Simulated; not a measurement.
# Ti2AlC: from a guess to a relaxed structure, part 2 of 3

Where does this trial cell of Ti2AlC go when cell and atoms are let free?

DFT PBE, scalar-relativistic, plane waves, PAW. The steps go on from the part before.

## (4) Final relaxation

input.yaml reads:

```yaml
crystal:
  lattice:
    - [3.05744834, 0.0, 0.0]
    - [-1.52872417, 2.64782793, 0.0]
    - [0.0, 0.0, 13.68597984]
  atoms:
    - { symbol: Ti, position: [0.33333333, 0.66666667, 0.08401311] }
    - { symbol: Ti, position: [0.66666667, 0.33333333, 0.58401311] }
    - { symbol: Ti, position: [0.66666667, 0.33333333, 0.91598689] }
    - { symbol: Ti, position: [0.33333333, 0.66666667, 0.41598689] }
    - { symbol: Al, position: [0.33333333, 0.66666667, 0.75] }
    - { symbol: Al, position: [0.66666667, 0.33333333, 0.25] }
    - { symbol: C, position: [0.0, 0.0, 0.0] }
    - { symbol: C, position: [0.0, 0.0, 0.5] }
basis:
  ecutwfc: 420
kpoints:
  mp_grid: { grid: [12, 12, 4] }
hamiltonian:
  xc: pbe
scf:
  occupations: { method: gaussian, width: 0.1 }
output:
  forces: true
  stress: true
  eigenvalues: true
  write_density: true
  write_potential: true
  elf: true
  volumetric_format: npy
relax:
  adjacent_minimum: "off"
  f_tol: 0.01
  max_steps: 80
  cell: { stress_tol: 0.05 }
```

On the command line:

```bash
$ dft run input.yaml --threads 1 --pin off --max-ram 2560MiB --backend cpu --events-out ev --progress --plain --runs-dir out
```

What it wrote:

```text
Warning: RAYON_NUM_THREADS=1 ignored (pool sized by the plan → 1); use --threads N
Engine: dft, x86_64-unknown-linux-gnu
Pseudopotentials: kind: paw
Pseudopotential: Ti, paw, valence charge 12, recommended cutoff 420 eV (normal), Ti.paw
Pseudopotential: Al, paw, valence charge 3, recommended cutoff 420 eV (normal), Al.paw
Pseudopotential: C, paw, valence charge 4, recommended cutoff 420 eV (normal), C.paw
Functional definition: PBE
  parameter kappa = 0.804
  parameter beta = 0.06672455060314922
  exchange = pbe_x(kappa = kappa, mu = beta*pi^2/3)
  correlation = pbe_c(beta = beta)
Crystal: 8 atoms, lattice volume = 110.796 Å³
Basis set: ecut = 420 eV, 2157 PW (Γ), exchange–correlation on 48×48×192 points (8 copies of the dense FFT grid, shifted against one another)
Bands: 39, of which v1, the nominal top of the filled ones, is band 31 counted from 1 (30 counted from 0)
Symmetry: 24 space group operations
Space group: P63/mmc (ITA 194), of the structure as read, at distance tolerance 4.8e-5 Å
k-points: 57 of 576
Non-local potential: Ti, projectors of the file, l = 0: 3, l = 1: 2, l = 2: 3, l = 3: 1
Non-local potential: Al, projectors of the file, l = 0: 2, l = 1: 2, l = 2: 1
Non-local potential: C, projectors of the file, l = 0: 2, l = 1: 2, l = 2: 1
PAW form: soft (Blöchl's): semilocal exchange-correlation on the pseudo side does not see the compensation charge
PAW one-centre angular grid: Ti, 590 points (default); XC on 64 Gauss nodes
PAW one-centre angular grid: Al, 110 points (default); XC on 64 Gauss nodes
PAW one-centre angular grid: C, 110 points (default); XC on 64 Gauss nodes
Initial density: superposition of atomic densities (neutral atoms: chi_scale 0, normalization atom), corrected by the library's trained network
Initial wavefunctions: pseudopotential atomic-orbital guess
Functional: x = pbe(κ = 0.804, μ = 0.2195149727645171), c = pbe(β = 0.06672455060314922)
SCF iter   1: F=—  HF=-11581.283014 eV  |F-HF|=—  |Δ(HF+E_count)|=         —  Δρ=4.14e-3  dr2=2.13e-2  ethr=1.77e-3  ⟨swp⟩=5.7  Hψ=9140  notcnv=0
preconditioner: auto → Kerker (q_TF=auto, 2.477 Å⁻¹)  [metal: Δε(μ)=0.022 eV  Ē_g=5.416 eV  σ=0.100 eV  W_gap=0.12  n_scr=28 (ndim 8)  ℏωp=19.3 eV  f_vac=0.000  D(μ)=2.81/eV (n_scr^D=8)]
SCF iter   2: F=—  HF=-11581.278665 eV  |F-HF|=—  |Δ(HF+E_count)|=   4.35e-3  Δρ=1.65e-3  dr2=3.89e-3  ethr=3.44e-5  ⟨swp⟩=2.1  Hψ=3099  notcnv=0
SCF iter   3: F=—  HF=-11581.278050 eV  |F-HF|=—  |Δ(HF+E_count)|=   6.15e-4  Δρ=5.80e-4  dr2=7.08e-4  ethr=6.28e-6  ⟨swp⟩=2.0  Hψ=2349  notcnv=0
SCF iter   4: F=—  HF=-11581.277944 eV  |F-HF|=—  |Δ(HF+E_count)|=   1.07e-4  Δρ=1.21e-4  dr2=2.69e-5  ethr=1.14e-6  ⟨swp⟩=2.0  Hψ=2669  notcnv=0
SCF iter   5: F=—  HF=-11581.277886 eV  |F-HF|=—  |Δ(HF+E_count)|=   5.74e-5  Δρ=2.63e-5  dr2=8.08e-7  ethr=4.35e-8  ⟨swp⟩=2.0  Hψ=2834  notcnv=0
SCF iter   6: F=-11581.277886 eV  HF=-11581.277886 eV  |F-HF|=3.39e-9  |Δ(HF+E_count)|=   5.46e-8  Δρ=5.94e-6  dr2=2.63e-8  ethr=1.61e-10  ⟨swp⟩=12.7  Hψ=14432  notcnv=0
SCF 1 converged in 6 iterations: F = -11581.277886 eV  dr2 = 2.63e-8
relax step   1: F+E_penalty+E_count = -11581.27788628 eV  Δ(F+E_penalty+E_count) = +0.000e0 eV  max|allowed force component| = 1.359e-1 eV/Å  Δτ_max = 0.0000 Å  P = +1.090 GPa  Ω = 110.796 Å³  (6 SCF iters, dr2 threshold 1.00e-7 eV, accepted)
Crystal: 8 atoms, lattice volume = 112.964 Å³
Basis set: ecut = 420 eV, 2207 PW (Γ), exchange–correlation on 48×48×192 points (8 copies of the dense FFT grid, shifted against one another)
Initial density: handed on by an earlier stage of this run
Initial wavefunctions: those handed on with the density
iter 1 solved again at ethr=3.42e-5 eV; its pass at ethr=3.10e-3 eV (dr2=2.12e-2 eV) is discarded
SCF iter   1: F=—  HF=-11581.280066 eV  |F-HF|=—  |Δ(HF+E_count)|=         —  Δρ=2.69e-3  dr2=2.17e-2  ethr=3.42e-5  ⟨swp⟩=1.0  Hψ=10910  notcnv=0
preconditioner: auto → Kerker (q_TF=auto, 2.469 Å⁻¹)  [metal: Δε(μ)=0.042 eV  Ē_g=5.345 eV  σ=0.100 eV  W_gap=0.23  n_scr=28 (ndim 8)  ℏωp=19.1 eV  f_vac=0.000  D(μ)=2.13/eV (n_scr^D=8)]
SCF iter   2: F=—  HF=-11581.277563 eV  |F-HF|=—  |Δ(HF+E_count)|=   2.50e-3  Δρ=1.32e-3  dr2=7.37e-3  ethr=3.42e-5  ⟨swp⟩=1.6  Hψ=2342  notcnv=0
SCF iter   3: F=—  HF=-11581.276496 eV  |F-HF|=—  |Δ(HF+E_count)|=   1.07e-3  Δρ=5.12e-4  dr2=8.54e-4  ethr=1.19e-5  ⟨swp⟩=2.0  Hψ=2577  notcnv=0
SCF iter   4: F=—  HF=-11581.276336 eV  |F-HF|=—  |Δ(HF+E_count)|=   1.60e-4  Δρ=1.49e-4  dr2=5.92e-5  ethr=1.38e-6  ⟨swp⟩=2.0  Hψ=2812  notcnv=0
SCF iter   5: F=—  HF=-11581.276289 eV  |F-HF|=—  |Δ(HF+E_count)|=   4.73e-5  Δρ=4.00e-5  dr2=1.30e-6  ethr=9.55e-8  ⟨swp⟩=2.0  Hψ=2942  notcnv=0
SCF iter   6: F=-11581.276289 eV  HF=-11581.276289 eV  |F-HF|=4.62e-8  |Δ(HF+E_count)|=   9.75e-8  Δρ=8.91e-6  dr2=9.53e-8  ethr=1.29e-9  ⟨swp⟩=11.1  Hψ=14979  notcnv=0
SCF 2 converged in 6 iterations: F = -11581.276289 eV  dr2 = 9.53e-8
relax step   2: F+E_penalty+E_count = -11581.27628865 eV  Δ(F+E_penalty+E_count) = +1.598e-3 eV  max|allowed force component| = 1.674e-1 eV/Å  Δτ_max = 0.0218 Å  P = -0.847 GPa  Ω = 112.964 Å³  energy of the carried Pulay correction = -1.580e-3 eV  (6 SCF iters, dr2 threshold 8.00e-7 eV, rejected (line search))
Crystal: 8 atoms, lattice volume = 111.827 Å³
Basis set: ecut = 420 eV, 2181 PW (Γ), exchange–correlation on 48×48×192 points (8 copies of the dense FFT grid, shifted against one another)
iter 1 solved again at ethr=1.05e-5 eV; its pass at ethr=3.10e-3 eV (dr2=6.53e-3 eV) is discarded
SCF iter   1: F=—  HF=-11581.284869 eV  |F-HF|=—  |Δ(HF+E_count)|=         —  Δρ=1.48e-3  dr2=6.71e-3  ethr=1.05e-5  ⟨swp⟩=2.2  Hψ=10938  notcnv=0
preconditioner: auto → Kerker (q_TF=auto, 2.473 Å⁻¹)  [metal: Δε(μ)=0.020 eV  Ē_g=5.375 eV  σ=0.100 eV  W_gap=0.11  n_scr=28 (ndim 8)  ℏωp=19.2 eV  f_vac=0.000  D(μ)=2.66/eV (n_scr^D=8)]
SCF iter   2: F=—  HF=-11581.284112 eV  |F-HF|=—  |Δ(HF+E_count)|=   7.57e-4  Δρ=7.24e-4  dr2=2.25e-3  ethr=1.05e-5  ⟨swp⟩=1.6  Hψ=2325  notcnv=0
SCF iter   3: F=—  HF=-11581.283776 eV  |F-HF|=—  |Δ(HF+E_count)|=   3.35e-4  Δρ=2.91e-4  dr2=2.61e-4  ethr=3.63e-6  ⟨swp⟩=2.0  Hψ=2619  notcnv=0
SCF iter   4: F=—  HF=-11581.283725 eV  |F-HF|=—  |Δ(HF+E_count)|=   5.13e-5  Δρ=8.26e-5  dr2=1.95e-5  ethr=4.21e-7  ⟨swp⟩=2.1  Hψ=2890  notcnv=0
SCF iter   5: F=—  HF=-11581.283673 eV  |F-HF|=—  |Δ(HF+E_count)|=   5.15e-5  Δρ=2.48e-5  dr2=4.02e-7  ethr=3.15e-8  ⟨swp⟩=2.0  Hψ=2968  notcnv=0
SCF iter   6: F=—  HF=-11581.283673 eV  |F-HF|=—  |Δ(HF+E_count)|=   8.78e-8  Δρ=5.00e-6  dr2=3.65e-8  ethr=6.48e-10  ⟨swp⟩=2.0  Hψ=3051  notcnv=0
SCF iter   7: F=—  HF=-11581.283673 eV  |F-HF|=—  |Δ(HF+E_count)|=   3.35e-9  Δρ=1.27e-6  dr2=1.49e-9  ethr=5.89e-11  ⟨swp⟩=2.4  Hψ=3679  notcnv=0
SCF iter   8: F=—  HF=-11581.283673 eV  |F-HF|=—  |Δ(HF+E_count)|=  3.77e-10  Δρ=4.22e-7  dr2=2.41e-10  ethr=2.40e-12  ⟨swp⟩=2.6  Hψ=4219  notcnv=0
SCF iter   9: F=-11581.283673 eV  HF=-11581.283673 eV  |F-HF|=3.64e-12  |Δ(HF+E_count)|=  5.64e-11  Δρ=7.84e-8  dr2=7.83e-12  ethr=1.00e-12  ⟨swp⟩=6.2  Hψ=9171  notcnv=0
SCF 3 converged in 9 iterations: F = -11581.283673 eV  dr2 = 7.83e-12
relax step   3: F+E_penalty+E_count = -11581.28367330 eV  Δ(F+E_penalty+E_count) = -5.787e-3 eV  max|allowed force component| = 5.624e-3 eV/Å  Δτ_max = 0.0098 Å  P = +0.098 GPa  Ω = 111.827 Å³  energy of the carried Pulay correction = -7.555e-4 eV  (9 SCF iters, accepted)
Crystal: 8 atoms, lattice volume = 111.913 Å³
iter 1 solved again at ethr=1.80e-8 eV; its pass at ethr=3.10e-3 eV (dr2=1.12e-5 eV) is discarded
SCF iter   1: F=—  HF=-11581.283695 eV  |F-HF|=—  |Δ(HF+E_count)|=         —  Δρ=8.66e-5  dr2=1.24e-5  ethr=1.80e-8  ⟨swp⟩=2.1  Hψ=10665  notcnv=0
preconditioner: auto → Kerker (q_TF=auto, 2.473 Å⁻¹)  [metal: Δε(μ)=0.016 eV  Ē_g=5.368 eV  σ=0.100 eV  W_gap=0.09  n_scr=28 (ndim 8)  ℏωp=19.2 eV  f_vac=0.000  D(μ)=2.49/eV (n_scr^D=8)]
SCF iter   2: F=—  HF=-11581.283646 eV  |F-HF|=—  |Δ(HF+E_count)|=   4.81e-5  Δρ=3.66e-5  dr2=3.11e-6  ethr=1.80e-8  ⟨swp⟩=2.0  Hψ=2774  notcnv=0
SCF iter   3: F=—  HF=-11581.283646 eV  |F-HF|=—  |Δ(HF+E_count)|=   4.32e-7  Δρ=1.41e-5  dr2=5.70e-7  ethr=5.02e-9  ⟨swp⟩=1.7  Hψ=2395  notcnv=0
SCF iter   4: F=—  HF=-11581.283646 eV  |F-HF|=—  |Δ(HF+E_count)|=   1.11e-7  Δρ=3.48e-6  dr2=3.19e-8  ethr=9.20e-10  ⟨swp⟩=2.0  Hψ=2703  notcnv=0
iter 5 did not close the SCF: its close was put off for the readings that it lacked (scf_convergence_deferred on its scf_iter line)
SCF iter   5: F=-11581.283646 eV  HF=-11581.283646 eV  |F-HF|=8.77e-10  |Δ(HF+E_count)|=   8.04e-9  Δρ=1.19e-6  dr2=1.52e-9  ethr=5.15e-11  ⟨swp⟩=2.0  Hψ=3009  notcnv=0
SCF iter   6: F=-11581.283646 eV  HF=-11581.283646 eV  |F-HF|=5.64e-11  |Δ(HF+E_count)|=  1.24e-10  Δρ=2.49e-7  dr2=7.87e-11  ethr=2.44e-12  ⟨swp⟩=4.5  Hψ=10251  notcnv=0
SCF 4 converged in 6 iterations: F = -11581.283646 eV  dr2 = 7.87e-11
relax step   4: F+E_penalty+E_count = -11581.28364588 eV  Δ(F+E_penalty+E_count) = +2.742e-5 eV  max|allowed force component| = 1.131e-3 eV/Å  Δτ_max = 0.0007 Å  P = +0.010 GPa  Ω = 111.913 Å³  energy of the carried Pulay correction = -8.180e-4 eV  (6 SCF iters, accepted)
Initial wavefunctions: pseudopotential atomic-orbital guess (no wavefunctions were taken with the density)
iter 1 solved again at ethr=3.62e-8 eV; its pass at ethr=3.10e-3 eV (dr2=2.25e-5 eV) is discarded
SCF iter   1: F=—  HF=-11581.284544 eV  |F-HF|=—  |Δ(HF+E_count)|=         —  Δρ=9.88e-5  dr2=3.69e-7  ethr=3.62e-8  ⟨swp⟩=3.2  Hψ=14231  notcnv=0
preconditioner: auto → Kerker (q_TF=auto, 2.473 Å⁻¹)  [metal: Δε(μ)=0.017 eV  Ē_g=5.369 eV  σ=0.100 eV  W_gap=0.09  n_scr=28 (ndim 8)  ℏωp=19.2 eV  f_vac=0.000  D(μ)=2.50/eV (n_scr^D=8)]
SCF iter   2: F=—  HF=-11581.284517 eV  |F-HF|=—  |Δ(HF+E_count)|=   2.71e-5  Δρ=5.02e-5  dr2=8.96e-8  ethr=5.95e-10  ⟨swp⟩=2.0  Hψ=3062  notcnv=0
SCF iter   3: F=—  HF=-11581.284524 eV  |F-HF|=—  |Δ(HF+E_count)|=   6.95e-6  Δρ=6.31e-6  dr2=3.56e-9  ethr=1.44e-10  ⟨swp⟩=2.0  Hψ=3014  notcnv=0
SCF iter   4: F=—  HF=-11581.284524 eV  |F-HF|=—  |Δ(HF+E_count)|=   9.76e-8  Δρ=4.78e-7  dr2=8.25e-11  ethr=5.74e-12  ⟨swp⟩=3.0  Hψ=4029  notcnv=0
iter 5 did not close the SCF: its close was put off for the readings that it lacked (scf_convergence_deferred on its scf_iter line)
SCF iter   5: F=-11581.284524 eV  HF=-11581.284524 eV  |F-HF|=7.28e-12  |Δ(HF+E_count)|=  1.60e-10  Δρ=9.97e-8  dr2=7.34e-12  ethr=1.00e-12  ⟨swp⟩=1.0  Hψ=2223  notcnv=0
iter 6 did not close the SCF: its close was put off for the readings that it lacked (scf_convergence_deferred on its scf_iter line)
SCF iter   6: F=-11581.284524 eV  HF=-11581.284524 eV  |F-HF|=3.64e-12  |Δ(HF+E_count)|=    0.00e0  Δρ=2.32e-8  dr2=4.58e-13  ethr=1.00e-12  ⟨swp⟩=1.0  Hψ=2223  notcnv=0
iter 7 did not close the SCF: its close was put off for the readings that it lacked (scf_convergence_deferred on its scf_iter line)
SCF iter   7: F=-11581.284524 eV  HF=-11581.284524 eV  |F-HF|=1.82e-12  |Δ(HF+E_count)|=  1.82e-12  Δρ=6.75e-9  dr2=9.23e-14  ethr=1.00e-12  ⟨swp⟩=1.0  Hψ=2223  notcnv=0
iter 8 did not close the SCF: its close was put off for the readings that it lacked (scf_convergence_deferred on its scf_iter line)
SCF iter   8: F=-11581.284524 eV  HF=-11581.284524 eV  |F-HF|=0.00e0  |Δ(HF+E_count)|=  1.82e-12  Δρ=1.48e-9  dr2=5.52e-15  ethr=1.00e-12  ⟨swp⟩=1.0  Hψ=2223  notcnv=0
SCF iter   9: F=-11581.284524 eV  HF=-11581.284524 eV  |F-HF|=3.64e-12  |Δ(HF+E_count)|=  3.64e-12  Δρ=7.95e-10  dr2=1.32e-15  ethr=1.00e-12  ⟨swp⟩=2.0  Hψ=5436  notcnv=0
SCF 5 converged in 9 iterations: F = -11581.284524 eV  dr2 = 1.32e-15
relax step   5: F+E_penalty+E_count = -11581.28452425 eV  Δ(F+E_penalty+E_count) = -8.784e-4 eV  max|allowed force component| = 1.051e-3 eV/Å  Δτ_max = 0.0000 Å  P = +0.019 GPa  Ω = 111.913 Å³  stress off target by 1.89e-2 GPa  SCF on the basis re-selected at this cell (its energy is not comparable with the rows above)  (9 SCF iters)
basis re-selected at this cell: Δ(F+E_penalty+E_count) = -8.784e-4 eV, ΔP = +0.009 GPa vs the last step (what re-selecting the basis moved, of the pressure what is left beyond the Pulay correction that the steps carried, after the strain that the cell walked since its last selection, with what the two solves' SCF thresholds leave and, on support functions, any second-order correction that the steps lacked; it is no measure of the basis error at this ecutwfc). This SCF's stress stands 1.89e-2 GPa from its target on what of the cell is left free (relax.cell.stress_tol is 5.00e-2 GPa) and its largest allowed force component is 1.05e-3 eV/Å (relax.f_tol is 1.00e-2 eV/Å): within both
SCF converged after 9 iterations
Free energy (F): -11581.284524 eV
Harris-Foulkes:  -11581.284524 eV  (|F-HF|=3.64e-12)
Internal energy: -11581.272033 eV  (E = F + TS)
E sigma→0 (E₀):  -11581.278279 eV
Entropy (-TS):   -0.012491 eV (-1.561 meV/atom)
Fermi energy:    11.403902 eV
--- Per-component energies (eV) ---
  E_band       = -640.591703
  E_kinetic    = 1315.715459
  E_local      = -5588.567693  (includes V_loc(G=0)·N_el)
  E_nonlocal   = 100.483398
  E_hartree    = 2450.980084
  E_xc         = -569.518631
  E_vxc        = -670.383366  (∫ρ·V_xc dr)
  E_paw        = -5320.712215  (= ΣΔE_a)
  E_vpaw       = -699.800194  (= ΣTr[D̂ρ^β])
  E_aug_tail   = 0.000527  (compensation charges beyond the density's cutoff)
  E_ewald      = -3969.652962
  E_smearing   = -0.012491  (= −TS)
  E_closure    = 0.000000  (closes the sum)
  Σ components = -11581.284524   (vs F -11581.284524, Δ=0.00e0)
--- Forces (eV/Å), atoms counted from 1 ---
  atom   1  Ti     0.00000000     0.00000000     0.00105130
  atom   2  Ti     0.00000000    -0.00000000     0.00105130
  atom   3  Ti     0.00000000    -0.00000000    -0.00105130
  atom   4  Ti     0.00000000     0.00000000    -0.00105130
  atom   5  Al     0.00000000     0.00000000    -0.00000000
  atom   6  Al     0.00000000    -0.00000000     0.00000000
  atom   7  C      0.00000000     0.00000000    -0.00000000
  atom   8  C      0.00000000     0.00000000     0.00000000
  max |Σ_I F_I| component: 9.02e-17 eV/Å
--- Stress (GPa, compression-positive) ---
        0.018859       0.000000      -0.000000
        0.000000       0.018859       0.000000
       -0.000000       0.000000       0.017928
  P = ⅓ Tr σ = 0.0185 GPa (0.185 kbar)
--- Band table (eV; the first three rows and the last of 57) ---
  k-point 0: bands = ["-45.1324", "-45.1323", "-45.0606", "-45.0606", "-21.6660", "-21.6639", "-21.2819", "-21.2796", "-21.1902", "-21.1902", "-21.1902", "-21.1902", "-21.1399", "-21.1399", "-21.1399", "-21.1399", "0.2161", "0.2906", "3.5437", "4.0063", "6.0884", "7.0155", "9.1057", "9.1057", "9.1091", "9.1091", "9.1317", "10.0539", "11.8291", "12.1316", "12.3154", "12.3154", "12.3344", "12.3344", "13.2109", "13.2109", "13.2556", "13.2556", "14.0461"]
  k-point 1: bands = ["-45.1324", "-45.1323", "-45.0606", "-45.0606", "-21.6657", "-21.6642", "-21.2816", "-21.2800", "-21.1902", "-21.1902", "-21.1902", "-21.1902", "-21.1399", "-21.1399", "-21.1399", "-21.1399", "0.2266", "0.2792", "3.6014", "3.9247", "6.2205", "6.8642", "9.1061", "9.1061", "9.1086", "9.1086", "9.2827", "9.9229", "11.8871", "12.0974", "12.3181", "12.3181", "12.3315", "12.3315", "13.2172", "13.2172", "13.2487", "13.2487", "14.0547"]
  k-point 2: bands = ["-45.1324", "-45.1324", "-45.0606", "-45.0606", "-21.6650", "-21.6650", "-21.2808", "-21.2808", "-21.1902", "-21.1902", "-21.1902", "-21.1902", "-21.1399", "-21.1399", "-21.1399", "-21.1399", "0.2524", "0.2524", "3.7518", "3.7518", "6.5340", "6.5340", "9.1075", "9.1075", "9.1075", "9.1075", "9.6117", "9.6117", "12.0034", "12.0034", "12.3248", "12.3248", "12.3248", "12.3248", "13.2327", "13.2327", "13.2327", "13.2327", "14.0749"]
  k-point 56: bands = ["-45.0442", "-45.0442", "-45.0442", "-45.0442", "-21.5210", "-21.5210", "-21.5205", "-21.5205", "-21.5044", "-21.5044", "-21.3439", "-21.3439", "-21.2793", "-21.2793", "-21.2788", "-21.2788", "1.8107", "1.8107", "7.6051", "7.6051", "7.6543", "7.6543", "8.7030", "8.7030", "9.1777", "9.1777", "9.8926", "9.8926", "10.2014", "10.2014", "10.7182", "10.7182", "11.7822", "11.7822", "13.1515", "13.1515", "13.8231", "13.8231", "14.1595"]
--- Relaxed structure (4 steps of the walk, 3 accepted, 1 SCFs on fresh bases) ---
  F+E_penalty+E_count = -11581.28452425 eV   max|allowed force component| = 1.051e-3 eV/Å   (the final SCF, on the basis selected at the relaxed cell)
  cell:  # Å, volume = 111.9132 Å³
    - [3.0663315506152227, 0.0, 0.0]
    - [-1.5331657753076113, 2.6555210192585115, 0.0]
    - [0.0, 0.0, 13.743976162166108]
  atoms:
    - { symbol: Ti, position: [0.3333333333333333, 0.6666666666666666, 0.0832482887511445] }
    - { symbol: Ti, position: [0.6666666666666666, 0.3333333333333333, 0.5832482887511444] }
    - { symbol: Ti, position: [0.6666666666666666, 0.3333333333333333, 0.9167517112488555] }
    - { symbol: Ti, position: [0.3333333333333333, 0.6666666666666666, 0.4167517112488556] }
    - { symbol: Al, position: [0.3333333333333333, 0.6666666666666666, 0.7500000000000001] }
    - { symbol: Al, position: [0.6666666666666666, 0.3333333333333333, 0.25] }
    - { symbol: C, position: [3.2295151060660514e-35, 4.6217806334451025e-35, -1.980497898507617e-21] }
    - { symbol: C, position: [2.62337994102407e-35, 3.40951030336114e-35, 0.5] }
```

Run time: 3.7 min. Hardware: 1 thread of Intel Xeon at 2.50GHz (Skylake/Cascade Lake), shared host; peak memory 0.54 GiB.

Step by step:

| step | energy from step 1 (eV/cell) | largest force component (eV/Å) | pressure (GPa) | volume (Å³) |
| --- | --- | --- | --- | --- |
| 1 | 0.0000 | 0.1359 | 1.09 | 110.80 |
| 2 | 0.0016 | 0.1674 | -0.85 | 112.96 |
| 3 | -0.0058 | 0.0056 | 0.10 | 111.83 |
| 4 | -0.0058 | 0.0011 | 0.01 | 111.91 |
| 5 | -0.0066 | 0.0011 | 0.02 | 111.91 |

Step 1 is the start. Step 5 repeats the geometry before it on a plane-wave basis chosen anew for that cell, so its energy need not be comparable with the rows above. Step 2 was tried and not accepted.

|  | before | after | change |
| --- | --- | --- | --- |
| a (Å) | 3.057 | 3.066 | +0.3 % |
| b (Å) | 3.057 | 3.066 | +0.3 % |
| c (Å) | 13.686 | 13.744 | +0.4 % |
| volume (Å³/atom) | 13.85 | 13.99 | +1.0 % |
| shortest distance (Å) | 2.107 | 2.108 | +0.1 % |
| space group (0.01 Å) | P6_3/mmc | P6_3/mmc | same |

Forces and stress were held to the start's 24 operations: a distortion of lower symmetry was not tested.

Density in a lattice plane of the grid's cell (edges 3.07 and 13.74 Å, at 0.333 of the third edge), which holds Ti and Al.

Ten even steps from '0' (0.07 e/Å³) to '9' (9.08 e/Å³):
```
000262
000494
000000
000000
000000
000000
000000
000494
000262
000000
000000
000000
000000
000000
000000
000000
000000
000000
000000
000000
```
Columns run along the first of these edges and rows up along the second, over one cell in 6 and 20 even steps from the bottom left corner. Atoms in the plane (fractional): Ti at (0.67, 0.58), Ti at (0.67, 0.92), Al at (0.67, 0.25).

ELF in the same plane.

Ten even steps from ' ' (0.05) to '@' (0.84):
```
::**::++**++
  ::..##::##
::**::  ::..
######++==++
**==**######
######++==++
::**::  ::  
  ::..##::##
::**::****++
##%%**..  ::
..::::::--::
  ....::++::
::  ::%%@@%%
##++####++##
**++**  ==  
##++####++##
::  ::%%@@%%
  ....::++::
::::::::--::
##%%##..  ::
```
Columns run along the first of these edges and rows up along the second, over one cell in 6 and 20 even steps from the bottom left corner. Atoms in the plane (fractional): Ti at (0.67, 0.58), Ti at (0.67, 0.92), Al at (0.67, 0.25).

Both are smooth fields of the valence electrons: close to the nuclei they are not physical.

Outside the cores ELF peaks at 0.88 beside Al, off the lines to its neighbours, 1.1 Å from Al; 0.80 in the shell around C, 0.7 Å from C; 0.79 beside C, off the lines to its neighbours, 0.8 Å from C.

(Part 2 of 3 ends here.)
